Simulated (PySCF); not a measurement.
# Ways to converge the SCF of CsI⁺

Do solver options change the result for CsI⁺, or only the number of cycles?

The runs use PySCF 2.14.0; method and basis as typed in the scripts.

7 further runs of the same task are left out: 2 for a known fault of the program, 5 that didn't finish.

## (1) Where the work starts

CsI⁺: 2 atoms, charge 1, spin multiplicity 2.

Bond lengths: Cs1–I2 3.362 Å.

## (2) The run that the others are compared with

Input file input.py:

```python
from pyscf import gto, scf
from pyscf.hessian import thermo

mol = gto.M(
    atom='Cs 0 0 0; I 0 0 3.362',
    basis='crenbl',
    ecp={'Cs': 'crenbl', 'I': 'crenbl'},
    charge=1,
    spin=1,
    symmetry=True,
    verbose=4,
)
mf = scf.UHF(mol)
mf.kernel()
hess = mf.Hessian().kernel()
print('wavenumber (cm^-1) =', thermo.harmonic_analysis(mol, hess)['freq_wavenumber'].round(1))
mf.dip_moment()
print('orbital energies (hartree):', [e[max(0, n-3):n+3].round(4) for e, n in zip(mf.mo_energy, mol.nelec)])
```

Command:

```console
$ python input.py
```

The log of this run is left out.

In short: E(SCF) = -129.154536 Eh, 10 cycles, ⟨S²⟩ = 0.754, wavenumbers 109 cm⁻¹.

The bond length is a typed value, not an optimised one, so the wavenumber is not that of the minimum. The dipole of an ion depends on the origin.

## (3) Convergence threshold 1e-16 hartree

Run 1 changes convergence threshold: default → 1e-16 hartree.

input.py, as its differences from that of step 2:

```diff
@@ -13,2 +13,3 @@
 mf = scf.UHF(mol)
+mf.conv_tol = 1e-16
 mf.kernel()
```

Command:

```console
$ python input.py
```

Output:

```text
[lines on the frontier levels of each cycle are left out]
PySCF version 2.14.0

[INPUT] verbose = 4
[INPUT] num. atoms = 2
[INPUT] num. electrons = 25
[INPUT] charge = 1
[INPUT] spin (= nelec alpha-beta = 2S) = 1
[INPUT] symmetry True subgroup None
[INPUT] Mole.unit = angstrom
[INPUT] Symbol           X                Y                Z      unit          X                Y                Z       unit  Magmom
[INPUT]  1 Cs     0.000000000000   0.000000000000   0.000000000000 AA    0.000000000000   0.000000000000   0.000000000000 Bohr   0.0
[INPUT]  2 I      0.000000000000   0.000000000000   3.362000000000 AA    0.000000000000   0.000000000000   6.353259230788 Bohr   0.0

nuclear repulsion = 24.0821276831529
point group symmetry = Coov
symmetry origin: [0.         0.         3.11780314]
symmetry axis x: [1. 0. 0.]
symmetry axis y: [0. 1. 0.]
symmetry axis z: [0. 0. 1.]
num. orbitals of irrep A1 = 24
num. orbitals of irrep E1x = 16
num. orbitals of irrep E1y = 16
num. orbitals of irrep E2x = 8
num. orbitals of irrep E2y = 8
number of shells = 24
number of NR pGTOs = 72
number of NR cGTOs = 72
basis = crenbl
ecp = {'Cs': 'crenbl', 'I': 'crenbl'}

******** <class 'pyscf.scf.uhf_symm.SymAdaptedUHF'> ********
method = SymAdaptedUHF
initial guess = minao
damping factor = 0
level_shift factor = 0
DIIS = <class 'pyscf.scf.diis.CDIIS'>
diis_start_cycle = 1
diis_space = 8
diis_damp = 0
SCF conv_tol = 1e-16
SCF conv_tol_grad = None
SCF max_cycles = 50
direct_scf = True
direct_scf_tol = 1e-13
number electrons alpha = 13  beta = 12
Freeze 0 electrons in irreps []
    25 free electrons in irreps A1 E1x E1y E2x E2y
Set gradient conv threshold to 1e-08
init E= -113.261606881456

cycle= 1 E= -128.704509715857  delta_E= -15.4  |g|= 1.24  |ddm|= 17.9
cycle= 2 E= -129.103171914951  delta_E= -0.399  |g|= 0.438  |ddm|= 7.91
cycle= 3 E= -129.152748624368  delta_E= -0.0496  |g|= 0.034  |ddm|= 2.13
cycle= 4 E= -129.154384343757  delta_E= -0.00164  |g|= 0.00949  |ddm|= 0.151
cycle= 5 E= -129.15452566466  delta_E= -0.000141  |g|= 0.00252  |ddm|= 0.0503
cycle= 6 E= -129.154534516892  delta_E= -8.85e-06  |g|= 0.00076  |ddm|= 0.0178
cycle= 7 E= -129.154535514789  delta_E= -9.98e-07  |g|= 0.000276  |ddm|= 0.00702
cycle= 8 E= -129.154535626146  delta_E= -1.11e-07  |g|= 7.73e-05  |ddm|= 0.00209
cycle= 9 E= -129.15453563724  delta_E= -1.11e-08  |g|= 1.79e-05  |ddm|= 0.000565
cycle= 10 E= -129.154535637646  delta_E= -4.05e-10  |g|= 4.28e-06  |ddm|= 0.000111
cycle= 11 E= -129.15453563767  delta_E= -2.47e-11  |g|= 1.48e-06  |ddm|= 3.04e-05
cycle= 12 E= -129.154535637674  delta_E= -3.21e-12  |g|= 3.33e-07  |ddm|= 8.96e-06
cycle= 13 E= -129.154535637674  delta_E= -3.13e-13  |g|= 8.76e-08  |ddm|= 1.4e-06
cycle= 14 E= -129.154535637674  delta_E= 1.14e-13  |g|= 1.82e-08  |ddm|= 4.4e-07
cycle= 15 E= -129.154535637674  delta_E= -1.14e-13  |g|= 9.2e-09  |ddm|= 8.38e-08
cycle= 16 E= -129.154535637674  delta_E= 1.14e-13  |g|= 6.72e-09  |ddm|= 3.06e-08
cycle= 17 E= -129.154535637674  delta_E= -5.68e-14  |g|= 5.35e-09  |ddm|= 1.49e-08
cycle= 18 E= -129.154535637674  delta_E=    0  |g|= 4.69e-09  |ddm|= 1.05e-08
Extra cycle  E= -129.154535637674  delta_E= 1.14e-13  |g|= 2e-09  |ddm|= 2.75e-08
converged SCF energy = -129.154535637674  <S^2> = 0.75433465  2S+1 = 2.00433
wavenumber (cm^-1) = [109.3]

WARN: System has nonzero charge 1; the dipole moment is origin-dependent.
Location of origin: [0. 0. 0.]

Dipole moment(X, Y, Z, Debye):  0.00000,  0.00000,  0.96236
orbital energies (hartree): [array([-0.6122, -0.5532, -0.5532, -0.1189, -0.0806, -0.0806]), array([-0.8621, -0.5299, -0.5299, -0.2166, -0.1168, -0.0804])]
```

It took 13 s on 1 thread, shared host.

Outcome: E(SCF) = -129.154536 Eh (no change), 18 cycles, ⟨S²⟩ = 0.754, wavenumbers 109 cm⁻¹.

## (4) Initial guess sap

Run 2 changes initial guess: minao → sap.

input.py, as its differences from that of step 2:

```diff
@@ -13,2 +13,3 @@
 mf = scf.UHF(mol)
+mf.init_guess = 'sap'
 mf.kernel()
```

Command:

```console
$ python input.py
```

Output:

```text
[lines on the frontier levels of each cycle are left out]
[... 32 set-up lines left out, the same as in an earlier log ...]
initial guess = sap
[... 6 set-up lines left out, the same as in an earlier log ...]
SCF conv_tol = 1e-09
[... 7 set-up lines left out, the same as in an earlier log ...]
Set gradient conv threshold to 3.16228e-05
Initial guess from superposition of atomic potentials (doi:10.1021/acs.jctc.8b01089)
This is the Gaussian fit version as described in doi:10.1063/5.0004046.
Found SAP basis sapgrasplarge
[... 1 set-up line left out, the same as in an earlier log ...]
WARN: SAP basis coefficients must be equal or closeto total electronic charge: -108.0 !≃ 25
Check fails with value 83.0
[... 1 set-up line left out, the same as in an earlier log ...]
init E= -15.1608947327294

cycle= 1 E= -62.9475065448981  delta_E= -47.8  |g|= 14.7  |ddm|=   62

cycle= 2 E= -1.03592031724955  delta_E= 61.9  |g|= 5.33  |ddm|= 74.9

cycle= 3 E= -74.3600098884497  delta_E= -73.3  |g|= 11.9  |ddm|= 74.5

cycle= 4 E= -78.2755411066896  delta_E= -3.92  |g|= 10.9  |ddm|= 0.896

cycle= 5 E= -90.8301364589572  delta_E= -12.6  |g|= 6.63  |ddm|= 8.63

cycle= 6 E= -93.0901299637843  delta_E= -2.26  |g|= 5.68  |ddm|= 5.06

cycle= 7 E= -125.499687244174  delta_E= -32.4  |g|= 1.86  |ddm|= 27.2
cycle= 8 E= -128.5859492419  delta_E= -3.09  |g|= 0.579  |ddm|= 4.61
cycle= 9 E= -129.016756401218  delta_E= -0.431  |g|= 0.238  |ddm|= 2.62
cycle= 10 E= -129.135360800613  delta_E= -0.119  |g|= 0.0946  |ddm|= 0.787
cycle= 11 E= -129.153698108595  delta_E= -0.0183  |g|= 0.0251  |ddm|= 0.366
cycle= 12 E= -129.154453142625  delta_E= -0.000755  |g|= 0.0076  |ddm|= 0.0947
cycle= 13 E= -129.154528502412  delta_E= -7.54e-05  |g|= 0.0022  |ddm|= 0.0478
cycle= 14 E= -129.15453511711  delta_E= -6.61e-06  |g|= 0.000591  |ddm|= 0.0169
cycle= 15 E= -129.154535615412  delta_E= -4.98e-07  |g|= 0.00012  |ddm|= 0.00526
cycle= 16 E= -129.154535635175  delta_E= -1.98e-08  |g|= 4.4e-05  |ddm|= 0.000982
cycle= 17 E= -129.154535637355  delta_E= -2.18e-09  |g|= 1.37e-05  |ddm|= 0.000321
cycle= 18 E= -129.154535637647  delta_E= -2.92e-10  |g|= 4.13e-06  |ddm|= 0.000149
Extra cycle  E= -129.154535637667  delta_E= -2.01e-11  |g|= 1.89e-06  |ddm|= 2.02e-05
converged SCF energy = -129.154535637667  <S^2> = 0.75433453  2S+1 = 2.0043298
wavenumber (cm^-1) = [109.3]

WARN: System has nonzero charge 1; the dipole moment is origin-dependent.
Location of origin: [0. 0. 0.]

Dipole moment(X, Y, Z, Debye):  0.00000,  0.00000,  0.96235
orbital energies (hartree): [array([-0.6122, -0.5532, -0.5532, -0.1189, -0.0806, -0.0806]), array([-0.8621, -0.5299, -0.5299, -0.2166, -0.1168, -0.0804])]
```

Wall time 14 s (1 thread, shared host).

This run: E(SCF) = -129.154536 Eh (no change), 18 cycles, ⟨S²⟩ = 0.754, wavenumbers 109 cm⁻¹.

## (5) Level shift 1 hartree

Run 3 changes level shift: none → 1 hartree.

input.py, as its differences from that of step 2:

```diff
@@ -13,2 +13,3 @@
 mf = scf.UHF(mol)
+mf.level_shift = 1.0
 mf.kernel()
```

Command:

```console
$ python input.py
```

Output:

```text
[lines on the frontier levels of each cycle are left out]
[... 34 set-up lines left out, the same as in an earlier log ...]
level_shift factor = 1.0
[... 13 set-up lines left out, the same as in an earlier log ...]
init E= -113.261606881456

cycle= 1 E= -128.810807967559  delta_E= -15.5  |g|= 1.33  |ddm|= 20.8
cycle= 2 E= -129.10147905866  delta_E= -0.291  |g|= 0.252  |ddm|= 2.68
cycle= 3 E= -129.131014159517  delta_E= -0.0295  |g|= 0.11  |ddm|= 0.35
cycle= 4 E= -129.142761648411  delta_E= -0.0117  |g|= 0.0736  |ddm|= 0.201
cycle= 5 E= -129.149392917726  delta_E= -0.00663  |g|= 0.0483  |ddm|= 0.242
cycle= 6 E= -129.152471325623  delta_E= -0.00308  |g|= 0.0304  |ddm|= 0.122
cycle= 7 E= -129.153715952688  delta_E= -0.00124  |g|= 0.0194  |ddm|= 0.0572
cycle= 8 E= -129.154217388443  delta_E= -0.000501  |g|= 0.0121  |ddm|= 0.0335
cycle= 9 E= -129.154412575357  delta_E= -0.000195  |g|= 0.00762  |ddm|= 0.0178
cycle= 10 E= -129.154488482634  delta_E= -7.59e-05  |g|= 0.0047  |ddm|= 0.0111
cycle= 11 E= -129.154517314581  delta_E= -2.88e-05  |g|= 0.00292  |ddm|= 0.00691
cycle= 12 E= -129.154528435921  delta_E= -1.11e-05  |g|= 0.00182  |ddm|= 0.00428
cycle= 13 E= -129.1545327797  delta_E= -4.34e-06  |g|= 0.00114  |ddm|= 0.00262
cycle= 14 E= -129.154534473569  delta_E= -1.69e-06  |g|= 0.000716  |ddm|= 0.00153
cycle= 15 E= -129.154535158699  delta_E= -6.85e-07  |g|= 0.000453  |ddm|= 0.000976
cycle= 16 E= -129.154535435953  delta_E= -2.77e-07  |g|= 0.00029  |ddm|= 0.000638
cycle= 17 E= -129.154535551274  delta_E= -1.15e-07  |g|= 0.000188  |ddm|= 0.000421
cycle= 18 E= -129.154535600787  delta_E= -4.95e-08  |g|= 0.000122  |ddm|= 0.000291
cycle= 19 E= -129.154535621789  delta_E= -2.1e-08  |g|= 7.97e-05  |ddm|= 0.000183
cycle= 20 E= -129.154535630811  delta_E= -9.02e-09  |g|= 5.23e-05  |ddm|= 0.000122
cycle= 21 E= -129.154535634676  delta_E= -3.87e-09  |g|= 3.44e-05  |ddm|= 7.77e-05
cycle= 22 E= -129.154535636355  delta_E= -1.68e-09  |g|= 2.27e-05  |ddm|= 5.16e-05
cycle= 23 E= -129.154535637089  delta_E= -7.34e-10  |g|= 1.51e-05  |ddm|= 3.38e-05
Extra cycle  E= -129.154535637626  delta_E= -5.38e-10  |g|= 4.32e-06  |ddm|= 4.55e-05
converged SCF energy = -129.154535637626  <S^2> = 0.75433446  2S+1 = 2.0043298
wavenumber (cm^-1) = [109.3]

WARN: System has nonzero charge 1; the dipole moment is origin-dependent.
Location of origin: [0. 0. 0.]

Dipole moment(X, Y, Z, Debye):  0.00000,  0.00000,  0.96237
orbital energies (hartree): [array([-0.6122, -0.5532, -0.5532, -0.1189, -0.0806, -0.0806]), array([-0.8621, -0.5299, -0.5299, -0.2166, -0.1168, -0.0804])]
```

Run time: 14 s. Hardware: 1 thread, shared host.

Outcome: E(SCF) = -129.154536 Eh (no change), 23 cycles, ⟨S²⟩ = 0.754, wavenumbers 109 cm⁻¹.

## (6) Comparison

| run | E(SCF) (hartree) | from base (eV) | cycles | gap, α spin (eV) | after the SCF |
| --- | --- | --- | --- | --- | --- |
| base | -129.154536 | 0 | 10 | 11.82 | highest mode 109 cm⁻¹ |
| convergence threshold 1e-16 hartree | -129.154536 | 0.0000 | 18 | 11.82 | highest mode 109 cm⁻¹ |
| initial guess sap | -129.154536 | 0.0000 | 18 | 11.82 | highest mode 109 cm⁻¹ |
| level shift 1 hartree | -129.154536 | 0.0000 | 23 | 11.82 | highest mode 109 cm⁻¹ |

Wall time on 1 thread, shared host, start-up included: base 13 s; convergence threshold 1e-16 hartree 13 s; initial guess sap 14 s; level shift 1 hartree 14 s.

Distance from each run's final energy (log10 hartree) by cycle:

| run | cycle 1 | cycle 2 | cycle 3 | cycle 5 | cycle 8 | cycle 12 |
| --- | --- | --- | --- | --- | --- | --- |
| base | -0.3 | -1.3 | -2.7 | -5.0 | -7.9 | done |
| convergence threshold 1e-16 hartree | -0.3 | -1.3 | -2.7 | -5.0 | -7.9 | < -11 |
| initial guess sap | 1.8 | 2.1 | 1.7 | 1.6 | -0.2 | -4.1 |
| level shift 1 hartree | -0.5 | -1.3 | -1.6 | -2.3 | -3.5 | -5.1 |

No change of the SCF energy comes from convergence threshold 1e-16 hartree or initial guess sap or level shift 1 hartree. The base needs 10 cycles and the run with level shift 1 hartree needs 23.
